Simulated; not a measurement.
# BaPPt: one candidate structure, part 2 of 3

Where does BaPPt go from the start given, structure listed in a database for this formula (P2_13, No. 198)?

DFT r2SCAN, scalar-relativistic, plane waves, PAW. Earlier steps stand in the parts before.

### Step 3. The relaxation

input.yaml

```yaml
crystal:
  lattice:
    - [6.58716757, 0.0, 0.0]
    - [0.0, 6.58716757, 0.0]
    - [0.0, 0.0, 6.58716757]
  atoms:
    - { symbol: Ba, position: [0.63895078, 0.36104922, 0.86104922] }
    - { symbol: Ba, position: [0.36104922, 0.86104922, 0.63895078] }
    - { symbol: Ba, position: [0.13895078, 0.13895078, 0.13895078] }
    - { symbol: Ba, position: [0.86104922, 0.63895078, 0.36104922] }
    - { symbol: P, position: [0.58463334, 0.91536666, 0.08463334] }
    - { symbol: P, position: [0.08463334, 0.58463334, 0.91536666] }
    - { symbol: P, position: [0.91536666, 0.08463334, 0.58463334] }
    - { symbol: P, position: [0.41536666, 0.41536666, 0.41536666] }
    - { symbol: Pt, position: [0.15057656, 0.34942344, 0.65057656] }
    - { symbol: Pt, position: [0.65057656, 0.15057656, 0.34942344] }
    - { symbol: Pt, position: [0.84942344, 0.84942344, 0.84942344] }
    - { symbol: Pt, position: [0.34942344, 0.65057656, 0.15057656] }
basis:
  ecutwfc: 500
kpoints:
  mp_grid: { grid: [6, 6, 6] }
hamiltonian:
  xc: r2scan
scf:
  occupations: { method: gaussian, width: 0.1 }
output:
  forces: true
  stress: true
  eigenvalues: true
relax:
  adjacent_minimum: "off"
  f_tol: 0.01
  max_steps: 80
  cell: { stress_tol: 0.05 }
```

Started as:

```sh
dft run input.yaml --threads 1 --pin off --max-ram 2560MiB --backend cpu --events-out ev --progress --plain --runs-dir out
```

The program printed:

```text
Warning: RAYON_NUM_THREADS=1 ignored (pool sized by the plan → 1); use --threads N
Engine: dft, x86_64-unknown-linux-gnu
Pseudopotentials: kind: paw
Pseudopotential: Ba, paw, valence charge 10, recommended cutoff 500 eV (meta_gga), Ba.paw
Pseudopotential: P, paw, valence charge 5, recommended cutoff 500 eV (meta_gga), P.paw
Pseudopotential: Pt, paw, valence charge 18, recommended cutoff 500 eV (meta_gga), Pt.paw
Functional definition: r2SCAN
  parameter k0 = 0.174
  parameter k1 = 0.065
  parameter a1 = 4.9479
  exchange = r2scan_x(k0 = k0, k1 = k1, a1 = a1)
  correlation = r2scan_c
Crystal: 12 atoms, lattice volume = 285.822 Å³
Basis set: ecut = 500 eV, 7153 PW (Γ), exchange–correlation on 200×200×200 points (64 copies of the dense FFT grid, shifted against one another)
Bands: 80, of which v1, the nominal top of the filled ones, is band 66 counted from 1 (65 counted from 0)
Symmetry: 12 space group operations
Space group: P213 (ITA 198), of the structure as read, at distance tolerance 6.6e-5 Å
k-points: 24 of 216 (time reversal used)
Non-local potential: Ba, projectors of the file, l = 0: 3, l = 1: 2, l = 2: 2, l = 3: 2
Non-local potential: P, projectors of the file, l = 0: 2, l = 1: 2, l = 2: 2
Non-local potential: Pt, projectors of the file, l = 0: 3, l = 1: 2, l = 2: 2, l = 3: 1
PAW form: soft (Blöchl's): semilocal exchange-correlation on the pseudo side does not see the compensation charge
PAW frozen core: Ba, regenerated for the run's functional (the file was generated under x = pbe(κ = 0.804, μ = 0.2195149727645171), c = pbe(β = 0.06672455060314922))
PAW frozen core: P, regenerated for the run's functional (the file was generated under x = pbe(κ = 0.804, μ = 0.2195149727645171), c = pbe(β = 0.06672455060314922))
PAW frozen core: Pt, regenerated for the run's functional (the file was generated under x = pbe(κ = 0.804, μ = 0.2195149727645171), c = pbe(β = 0.06672455060314922))
PAW one-centre angular grid: Ba, 302 points (default); XC on 160 Gauss nodes
PAW one-centre angular grid: P, 302 points (default); XC on 160 Gauss nodes
PAW one-centre angular grid: Pt, 590 points (default); XC on 160 Gauss nodes
Initial density: superposition of atomic densities (neutral atoms: chi_scale 0, normalization atom), corrected by the library's trained network
Initial wavefunctions: pseudopotential atomic-orbital guess
Functional: x = r2scan, c = r2scan; τ floored in thin density (d = 2e-4 eV/Å³)
SCF iter   1: F=—  HF=-77056.532313 eV  |F-HF|=—  |Δ(HF+E_count)|=         —  Δρ=1.14e-2  dr2=6.52e-1  dr2_τ=1.51e-1  ethr=1.77e-3  ⟨swp⟩=9.5  Hψ=9180  notcnv=0  defer=9
preconditioner: auto → Kerker (q_TF=auto, 2.399 Å⁻¹)  [metal: Δε(μ)=0.050 eV  Ē_g=9.450 eV  σ=0.100 eV  W_gap=0.28  n_scr=80 (ndim 8)  ℏωp=21.1 eV  f_vac=0.000  D(μ)=3.80/eV (n_scr^D=18)]
SCF iter   2: F=—  HF=-77056.745273 eV  |F-HF|=—  |Δ(HF+E_count)|=   2.13e-1  Δρ=3.75e-3  dr2=6.14e-2  dr2_τ=2.16e-2  ethr=4.94e-4  ⟨swp⟩=2.0  Hψ=3076  notcnv=0  defer=179
SCF iter   3: F=—  HF=-77056.743855 eV  |F-HF|=—  |Δ(HF+E_count)|=   1.42e-3  Δρ=2.09e-3  dr2=2.14e-2  dr2_τ=4.80e-4  ethr=4.65e-5  ⟨swp⟩=2.7  Hψ=2948  notcnv=0  defer=179
SCF iter   4: F=—  HF=-77056.739506 eV  |F-HF|=—  |Δ(HF+E_count)|=   4.35e-3  Δρ=4.44e-4  dr2=1.12e-3  dr2_τ=3.56e-5  ethr=1.62e-5  ⟨swp⟩=2.0  Hψ=2853  notcnv=0  defer=179
SCF iter   5: F=—  HF=-77056.739416 eV  |F-HF|=—  |Δ(HF+E_count)|=   9.03e-5  Δρ=1.34e-4  dr2=4.47e-5  dr2_τ=4.91e-6  ethr=8.48e-7  ⟨swp⟩=2.5  Hψ=2979  notcnv=0  defer=179
SCF iter   6: F=—  HF=-77056.738647 eV  |F-HF|=—  |Δ(HF+E_count)|=   7.69e-4  Δρ=3.48e-5  dr2=3.42e-6  dr2_τ=3.25e-7  ethr=3.39e-8  ⟨swp⟩=2.0  Hψ=3403  notcnv=0  defer=179
SCF iter   7: F=—  HF=-77056.738650 eV  |F-HF|=—  |Δ(HF+E_count)|=   2.67e-6  Δρ=6.62e-6  dr2=1.82e-7  dr2_τ=4.85e-9  ethr=2.59e-9  ⟨swp⟩=2.0  Hψ=2916  notcnv=0  defer=179
SCF iter   8: F=-77056.738650 eV  HF=-77056.738650 eV  |F-HF|=9.17e-10  |Δ(HF+E_count)|=   8.50e-8  Δρ=2.36e-6  dr2=2.50e-8  dr2_τ=1.75e-9  ethr=7.58e-11  ⟨swp⟩=13.9  Hψ=10678  notcnv=0
SCF 1 converged in 8 iterations: F = -77056.738650 eV  dr2 = 2.50e-8
relax step   1: F+E_penalty+E_count = -77056.73864983 eV  Δ(F+E_penalty+E_count) = +0.000e0 eV  max|allowed force component| = 1.760e-2 eV/Å  Δτ_max = 0.0000 Å  P = -0.669 GPa  Ω = 285.822 Å³  (8 SCF iters, dr2 threshold 1.00e-7 eV, accepted)
Crystal: 12 atoms, lattice volume = 282.965 Å³
Basis set: ecut = 500 eV, 7123 PW (Γ), exchange–correlation on 200×200×200 points (64 copies of the dense FFT grid, shifted against one another)
Initial density: handed on by an earlier stage of this run
Initial wavefunctions: those handed on with the density
iter 1 solved again at ethr=9.56e-6 eV; its pass at ethr=3.10e-3 eV (dr2=1.26e-2 eV) is discarded
SCF iter   1: F=—  HF=-77056.725883 eV  |F-HF|=—  |Δ(HF+E_count)|=         —  Δρ=1.48e-3  dr2=1.26e-2  dr2_τ=1.54e-2  ethr=9.56e-6  ⟨swp⟩=2.0  Hψ=8679  notcnv=0
preconditioner: auto → Kerker (q_TF=auto, 2.403 Å⁻¹)  [metal: Δε(μ)=0.040 eV  Ē_g=9.410 eV  σ=0.100 eV  W_gap=0.22  n_scr=80 (ndim 8)  ℏωp=21.2 eV  f_vac=0.000  D(μ)=4.20/eV (n_scr^D=18)]
SCF iter   2: F=—  HF=-77056.744988 eV  |F-HF|=—  |Δ(HF+E_count)|=   1.91e-2  Δρ=5.25e-4  dr2=1.30e-3  dr2_τ=4.22e-4  ethr=9.56e-6  ⟨swp⟩=3.0  Hψ=4134  notcnv=0
SCF iter   3: F=—  HF=-77056.744913 eV  |F-HF|=—  |Δ(HF+E_count)|=   7.51e-5  Δρ=3.00e-4  dr2=5.26e-4  dr2_τ=1.22e-5  ethr=9.84e-7  ⟨swp⟩=1.2  Hψ=1931  notcnv=0
SCF iter   4: F=—  HF=-77056.744029 eV  |F-HF|=—  |Δ(HF+E_count)|=   8.84e-4  Δρ=6.97e-5  dr2=1.60e-5  dr2_τ=1.15e-6  ethr=3.98e-7  ⟨swp⟩=2.0  Hψ=2710  notcnv=0
SCF iter   5: F=—  HF=-77056.744034 eV  |F-HF|=—  |Δ(HF+E_count)|=   5.74e-6  Δρ=1.58e-5  dr2=1.47e-6  dr2_τ=9.93e-8  ethr=1.21e-8  ⟨swp⟩=2.0  Hψ=3077  notcnv=0
SCF iter   6: F=-77056.744035 eV  HF=-77056.744035 eV  |F-HF|=2.01e-8  |Δ(HF+E_count)|=   2.64e-7  Δρ=4.81e-6  dr2=8.13e-8  dr2_τ=6.87e-9  ethr=8.47e-10  ⟨swp⟩=9.1  Hψ=9148  notcnv=0
SCF 2 converged in 6 iterations: F = -77056.744035 eV  dr2 = 8.13e-8
relax step   2: F+E_penalty+E_count = -77056.74403475 eV  Δ(F+E_penalty+E_count) = -5.385e-3 eV  max|allowed force component| = 9.022e-3 eV/Å  Δτ_max = 0.0104 Å  P = +0.174 GPa  Ω = 282.965 Å³  energy of the carried Pulay correction = +3.803e-4 eV  (6 SCF iters, dr2 threshold 1.12e-6 eV, accepted)
Crystal: 12 atoms, lattice volume = 283.587 Å³
iter 1 solved again at ethr=5.14e-7 eV; its pass at ethr=3.10e-3 eV (dr2=6.79e-4 eV) is discarded
SCF iter   1: F=—  HF=-77056.743288 eV  |F-HF|=—  |Δ(HF+E_count)|=         —  Δρ=3.79e-4  dr2=7.56e-4  dr2_τ=3.22e-3  ethr=5.14e-7  ⟨swp⟩=2.8  Hψ=8268  notcnv=0
preconditioner: auto → Kerker (q_TF=auto, 2.402 Å⁻¹)  [metal: Δε(μ)=0.044 eV  Ē_g=9.410 eV  σ=0.100 eV  W_gap=0.24  n_scr=80 (ndim 8)  ℏωp=21.1 eV  f_vac=0.000  D(μ)=4.13/eV (n_scr^D=18)]
SCF iter   2: F=—  HF=-77056.745254 eV  |F-HF|=—  |Δ(HF+E_count)|=   1.97e-3  Δρ=1.68e-4  dr2=1.11e-4  dr2_τ=2.36e-5  ethr=5.14e-7  ⟨swp⟩=2.0  Hψ=3224  notcnv=0
SCF iter   3: F=—  HF=-77056.745243 eV  |F-HF|=—  |Δ(HF+E_count)|=   1.14e-5  Δρ=8.51e-5  dr2=4.04e-5  dr2_τ=1.78e-6  ethr=8.39e-8  ⟨swp⟩=2.8  Hψ=2531  notcnv=0
SCF iter   4: F=—  HF=-77056.744441 eV  |F-HF|=—  |Δ(HF+E_count)|=   8.02e-4  Δρ=2.11e-5  dr2=3.07e-6  dr2_τ=1.09e-7  ethr=3.06e-8  ⟨swp⟩=2.1  Hψ=2750  notcnv=0
SCF iter   5: F=—  HF=-77056.744441 eV  |F-HF|=—  |Δ(HF+E_count)|=   9.32e-8  Δρ=7.00e-6  dr2=2.04e-7  dr2_τ=1.23e-8  ethr=2.32e-9  ⟨swp⟩=2.2  Hψ=2997  notcnv=0
SCF iter   6: F=-77056.744441 eV  HF=-77056.744441 eV  |F-HF|=3.59e-9  |Δ(HF+E_count)|=   4.70e-8  Δρ=2.04e-6  dr2=1.77e-8  dr2_τ=2.18e-9  ethr=5.71e-11  ⟨swp⟩=7.5  Hψ=9440  notcnv=0
SCF 3 converged in 6 iterations: F = -77056.744441 eV  dr2 = 1.77e-8
relax step   3: F+E_penalty+E_count = -77056.74444072 eV  Δ(F+E_penalty+E_count) = -4.060e-4 eV  max|allowed force component| = 2.069e-3 eV/Å  Δτ_max = 0.0029 Å  P = -0.004 GPa  Ω = 283.587 Å³  energy of the carried Pulay correction = +2.971e-4 eV  (6 SCF iters, dr2 threshold 7.53e-8 eV, accepted)
Basis set: ecut = 500 eV, 7123 PW (Γ), exchange–correlation on 192×192×192 points (64 copies of the dense FFT grid, shifted against one another)
Initial wavefunctions: pseudopotential atomic-orbital guess (no wavefunctions were taken with the density)
iter 1 solved again at ethr=1.87e-6 eV; its pass at ethr=3.10e-3 eV (dr2=2.47e-3 eV) is discarded
SCF iter   1: F=—  HF=-77056.743716 eV  |F-HF|=—  |Δ(HF+E_count)|=         —  Δρ=1.16e-5  dr2=7.18e-8  dr2_τ=4.66e-7  ethr=1.87e-6  ⟨swp⟩=3.0  Hψ=13754  notcnv=0
eigensolver tolerance schedule: the retry pair's looser diagonalisation over-reported the residual by 34375.00 of it (diagonalisation noise at an unbounded share of the residual, at the tolerance the schedule requests for it); recorded, not acted on — ethr = c·dr2/N_el stays at c = 1.0e-1
preconditioner: auto → Kerker (q_TF=auto, 2.402 Å⁻¹)  [metal: Δε(μ)=0.043 eV  Ē_g=9.409 eV  σ=0.100 eV  W_gap=0.24  n_scr=80 (ndim 8)  ℏωp=21.1 eV  f_vac=0.000  D(μ)=4.14/eV (n_scr^D=18)]
SCF iter   2: F=—  HF=-77056.744155 eV  |F-HF|=—  |Δ(HF+E_count)|=   4.39e-4  Δρ=5.11e-6  dr2=2.06e-8  dr2_τ=1.37e-8  ethr=5.44e-11  ⟨swp⟩=4.0  Hψ=5781  notcnv=0
SCF iter   3: F=—  HF=-77056.744155 eV  |F-HF|=—  |Δ(HF+E_count)|=   1.52e-8  Δρ=2.36e-6  dr2=4.83e-9  dr2_τ=2.69e-9  ethr=1.56e-11  ⟨swp⟩=2.4  Hψ=2670  notcnv=0
SCF iter   4: F=—  HF=-77056.744155 eV  |F-HF|=—  |Δ(HF+E_count)|=   5.17e-9  Δρ=5.09e-7  dr2=8.40e-10  dr2_τ=1.52e-10  ethr=3.66e-12  ⟨swp⟩=2.1  Hψ=2768  notcnv=0
SCF iter   5: F=—  HF=-77056.744155 eV  |F-HF|=—  |Δ(HF+E_count)|=  1.89e-10  Δρ=1.76e-7  dr2=1.41e-10  dr2_τ=7.30e-12  ethr=1.00e-12  ⟨swp⟩=2.3  Hψ=2492  notcnv=0
SCF iter   6: F=-77056.744155 eV  HF=-77056.744155 eV  |F-HF|=4.37e-11  |Δ(HF+E_count)|=  5.82e-11  Δρ=3.81e-8  dr2=7.35e-12  dr2_τ=2.56e-13  ethr=1.00e-12  ⟨swp⟩=7.8  Hψ=8304  notcnv=0
SCF 4 converged in 6 iterations: F = -77056.744155 eV  dr2 = 7.35e-12
relax step   4: F+E_penalty+E_count = -77056.74415468 eV  Δ(F+E_penalty+E_count) = +2.860e-4 eV  max|allowed force component| = 2.058e-3 eV/Å  Δτ_max = 0.0000 Å  P = -0.005 GPa  Ω = 283.587 Å³  stress off target by 4.78e-3 GPa  SCF on the basis re-selected at this cell (its energy is not comparable with the rows above)  (6 SCF iters)
basis re-selected at this cell: Δ(F+E_penalty+E_count) = +2.860e-4 eV, ΔP = -0.000 GPa vs the last step (what re-selecting the basis moved, of the pressure what is left beyond the Pulay correction that the steps carried, after the strain that the cell walked since its last selection, with what the two solves' SCF thresholds leave and, on support functions, any second-order correction that the steps lacked; it is no measure of the basis error at this ecutwfc). The dense FFT grid was sized anew with the basis: this SCF ran on 48×48×48 points, the steps before it on 50×50×50, so part of this shift can come from that change (see relax.cell in the input reference). This SCF's stress stands 4.78e-3 GPa from its target on what of the cell is left free (relax.cell.stress_tol is 5.00e-2 GPa) and its largest allowed force component is 2.06e-3 eV/Å (relax.f_tol is 1.00e-2 eV/Å): within both
SCF converged after 6 iterations
Free energy (F): -77056.744155 eV
Harris-Foulkes:  -77056.744155 eV  (|F-HF|=4.37e-11)
Internal energy: -77056.723442 eV  (E = F + TS)
E sigma→0 (E₀):  -77056.733799 eV
Entropy (-TS):   -0.020712 eV (-1.726 meV/atom)
Fermi energy:    12.632248 eV
--- Per-component energies (eV) ---
  E_band       = -1318.959654
  E_kinetic    = 3524.667744
  E_local      = -11707.484446  (includes V_loc(G=0)·N_el)
  E_nonlocal   = 1156.914507
  E_hartree    = 4581.811455
  E_xc         = -1873.694429
  E_vxc        = -2219.432675  (∫ρ·V_xc dr)
  E_paw        = -61229.706147  (= ΣΔE_a)
  E_vpaw       = -1366.715467  (= ΣTr[D̂ρ^β])
  E_aug_tail   = 0.000604  (compensation charges beyond the density's cutoff)
  E_vtau       = 129.467161  (kinetic-family band-sum trace: ∫τ·v_τ [+ j·A + Jᵃ·Aᵃ] dr)
  E_ewald      = -11508.225048
  E_core_change = -1.007683  (= ΣΔE_core)
  E_smearing   = -0.020712  (= −TS)
  E_closure    = 0.000000  (closes the sum)
  Σ components = -77056.744155   (vs F -77056.744155, Δ=0.00e0)
--- Forces (eV/Å), atoms counted from 1 ---
  atom   1  Ba    -0.00062568     0.00062568     0.00062568
  atom   2  Ba     0.00062568     0.00062568    -0.00062568
  atom   3  Ba    -0.00062568    -0.00062568    -0.00062568
  atom   4  Ba     0.00062568    -0.00062568     0.00062568
  atom   5  P      0.00205827    -0.00205827     0.00205827
  atom   6  P      0.00205827     0.00205827    -0.00205827
  atom   7  P     -0.00205827     0.00205827     0.00205827
  atom   8  P     -0.00205827    -0.00205827    -0.00205827
  atom   9  Pt    -0.00097338     0.00097338    -0.00097338
  atom  10  Pt    -0.00097338    -0.00097338     0.00097338
  atom  11  Pt     0.00097338     0.00097338     0.00097338
  atom  12  Pt     0.00097338    -0.00097338    -0.00097338
  max |Σ_I F_I| component: 2.19e-17 eV/Å
--- Stress (GPa, compression-positive) ---
       -0.004783       0.000000      -0.000000
        0.000000      -0.004783      -0.000000
       -0.000000      -0.000000      -0.004783
  P = ⅓ Tr σ = -0.0048 GPa (-0.048 kbar)
--- Band table (eV; the first three rows and the last of 24) ---
  k-point 0: bands = ["-88.1555", "-88.1555", "-88.1555", "-88.1555", "-41.8870", "-41.8870", "-41.8870", "-41.8852", "-41.8852", "-41.8847", "-41.8847", "-41.8847", "-41.5999", "-41.5999", "-41.5999", "-41.5987", "-16.2565", "-16.1461", "-16.1461", "-16.1461", "-1.5626", "-1.5626", "-1.5626", "-1.3858", "-1.3858", "-1.3858", "-1.0809", "-1.0809", "-0.9779", "-0.9243", "-0.9243", "-0.9243", "0.4097", "1.5072", "1.5072", "1.5072", "6.1798", "6.1798", "6.1798", "7.0619", "7.0619", "7.0619", "7.6540", "7.6540", "8.5768", "8.5768", "8.5768", "8.8923", "8.8923", "8.8977", "8.8977", "8.8977", "9.0447", "9.3440", "9.3440", "9.3440", "9.7302", "9.9590", "9.9590", "9.9590", "10.5737", "10.5737", "10.5737", "11.3935", "11.3935", "12.5180", "12.5180", "12.5180", "14.4084", "14.4084", "14.4084", "14.4146", "15.5067", "15.5067", "15.5067", "16.6337", "16.9533", "16.9533", "17.2282", "17.2282"]
  k-point 1: bands = ["-88.1555", "-88.1555", "-88.1555", "-88.1555", "-41.8873", "-41.8871", "-41.8866", "-41.8852", "-41.8851", "-41.8848", "-41.8848", "-41.8846", "-41.6000", "-41.5999", "-41.5997", "-41.5987", "-16.2507", "-16.1634", "-16.1444", "-16.1361", "-1.6578", "-1.5684", "-1.5006", "-1.4237", "-1.4044", "-1.2784", "-1.1407", "-1.0592", "-1.0334", "-0.9312", "-0.9249", "-0.9097", "0.5529", "1.4361", "1.5045", "1.5394", "6.0458", "6.2156", "6.3910", "6.9780", "7.0765", "7.0844", "7.5747", "7.6467", "8.3777", "8.5117", "8.5968", "8.7709", "8.8933", "8.9295", "8.9662", "9.0500", "9.1173", "9.3348", "9.3512", "9.3842", "9.6585", "9.7162", "10.1790", "10.2119", "10.3476", "10.5815", "10.6932", "11.2137", "11.4256", "12.5034", "12.6413", "12.7319", "14.1913", "14.2108", "14.4594", "14.6121", "15.3720", "15.5258", "15.5622", "16.1506", "16.5831", "16.8587", "16.8731", "17.1949"]
  k-point 2: bands = ["-88.1555", "-88.1555", "-88.1555", "-88.1555", "-41.8875", "-41.8873", "-41.8860", "-41.8852", "-41.8851", "-41.8849", "-41.8849", "-41.8847", "-41.6000", "-41.5999", "-41.5994", "-41.5989", "-16.2345", "-16.1863", "-16.1401", "-16.1332", "-1.6913", "-1.5967", "-1.5544", "-1.4704", "-1.3317", "-1.2653", "-1.1732", "-1.0214", "-1.0079", "-0.9573", "-0.9505", "-0.9335", "0.8508", "1.3187", "1.5033", "1.5358", "6.0573", "6.2480", "6.5667", "6.8194", "7.1378", "7.1777", "7.3923", "7.5662", "8.2178", "8.4019", "8.5842", "8.6196", "8.8723", "8.9419", "9.0959", "9.1266", "9.2898", "9.3530", "9.3707", "9.4489", "9.5473", "9.6454", "10.1709", "10.3220", "10.3383", "10.6616", "10.7579", "10.8975", "11.6392", "12.4791", "12.9794", "13.0420", "13.8589", "13.9243", "14.4302", "14.8561", "15.2637", "15.2975", "15.5270", "16.0715", "16.2528", "16.5396", "16.7723", "17.1385"]
  k-point 23: bands = ["-88.1555", "-88.1555", "-88.1555", "-88.1555", "-41.8868", "-41.8868", "-41.8868", "-41.8868", "-41.8846", "-41.8846", "-41.8846", "-41.8846", "-41.5996", "-41.5996", "-41.5996", "-41.5996", "-16.1730", "-16.1730", "-16.1730", "-16.1730", "-1.7857", "-1.7857", "-1.7857", "-1.7857", "-1.0746", "-1.0746", "-1.0746", "-1.0746", "-0.9228", "-0.9228", "-0.9228", "-0.9228", "1.4031", "1.4031", "1.4031", "1.4031", "6.8110", "6.8110", "6.8110", "6.8110", "7.0871", "7.0871", "7.0871", "7.0871", "8.2518", "8.2518", "8.2518", "8.2518", "8.8090", "8.8090", "8.8090", "8.8090", "9.1357", "9.1357", "9.1357", "9.1357", "9.5904", "9.5904", "9.5904", "9.5904", "12.0303", "12.0303", "12.0303", "12.0303", "12.0938", "12.0938", "12.0938", "12.0938", "13.9981", "13.9981", "13.9981", "13.9981", "15.7274", "15.7274", "15.7274", "15.7274", "16.0016", "16.0016", "16.0016", "16.0016"]
--- Relaxed structure (3 steps of the walk, 3 accepted, 1 SCFs on fresh bases) ---
  F+E_penalty+E_count = -77056.74415468 eV   max|allowed force component| = 2.058e-3 eV/Å   (the final SCF, on the basis selected at the relaxed cell)
  cell:  # Å, volume = 283.5874 Å³
    - [6.569953563243689, 1.2839532962581573e-33, -1.4123486258839727e-33]
    - [1.5407439555097885e-33, 6.569953563243689, -1.2839532962581572e-34]
    - [-8.345696425678021e-34, -1.2839532962581572e-34, 6.569953563243689]
  atoms:
    - { symbol: Ba, position: [0.6381817685978111, 0.3618182314021891, 0.8618182314021888] }
    - { symbol: Ba, position: [0.3618182314021891, 0.8618182314021888, 0.6381817685978111] }
    - { symbol: Ba, position: [0.13818176859781095, 0.13818176859781095, 0.13818176859781095] }
    - { symbol: Ba, position: [0.8618182314021888, 0.6381817685978111, 0.3618182314021891] }
    - { symbol: P, position: [0.5843784245437718, 0.9156215754562281, 0.08437842454377184] }
    - { symbol: P, position: [0.08437842454377184, 0.5843784245437718, 0.9156215754562281] }
    - { symbol: P, position: [0.9156215754562281, 0.08437842454377184, 0.5843784245437718] }
    - { symbol: P, position: [0.4156215754562282, 0.4156215754562282, 0.4156215754562282] }
    - { symbol: Pt, position: [0.1502852466360155, 0.34971475336398444, 0.6502852466360155] }
    - { symbol: Pt, position: [0.6502852466360155, 0.1502852466360155, 0.34971475336398444] }
    - { symbol: Pt, position: [0.8497147533639844, 0.8497147533639844, 0.8497147533639844] }
    - { symbol: Pt, position: [0.34971475336398444, 0.6502852466360155, 0.1502852466360155] }
```

It took 6.2 min on 1 thread of Intel Xeon at 2.70GHz, shared host; peak memory 1.2 GiB.

Step by step:

| step | E - E(step 1) (eV/cell) | largest force component (eV/Å) | pressure (GPa) | volume (Å³) |
| --- | --- | --- | --- | --- |
| 1 | 0.0000 | 0.0176 | -0.67 | 285.82 |
| 2 | -0.0054 | 0.0090 | 0.17 | 282.96 |
| 3 | -0.0058 | 0.0021 | 0.00 | 283.59 |
| 4 | -0.0055 | 0.0021 | 0.00 | 283.59 |

Step 1 is the start. Step 4 repeats the geometry before it on a plane-wave basis chosen anew for that cell, so its energy need not be comparable with the rows above.

|  | before | after | change |
| --- | --- | --- | --- |
| a (Å) | 6.587 | 6.570 | -0.3 % |
| b (Å) | 6.587 | 6.570 | -0.3 % |
| c (Å) | 6.587 | 6.570 | -0.3 % |
| volume (Å³/atom) | 23.82 | 23.63 | -0.8 % |
| shortest distance (Å) | 2.373 | 2.367 | -0.3 % |
| space group (0.01 Å) | P2_13 | P2_13 | same |

Forces and stress were held to the start's 12 operations: a distortion of lower symmetry was not tested.

(Continued in part 3 of 3.)
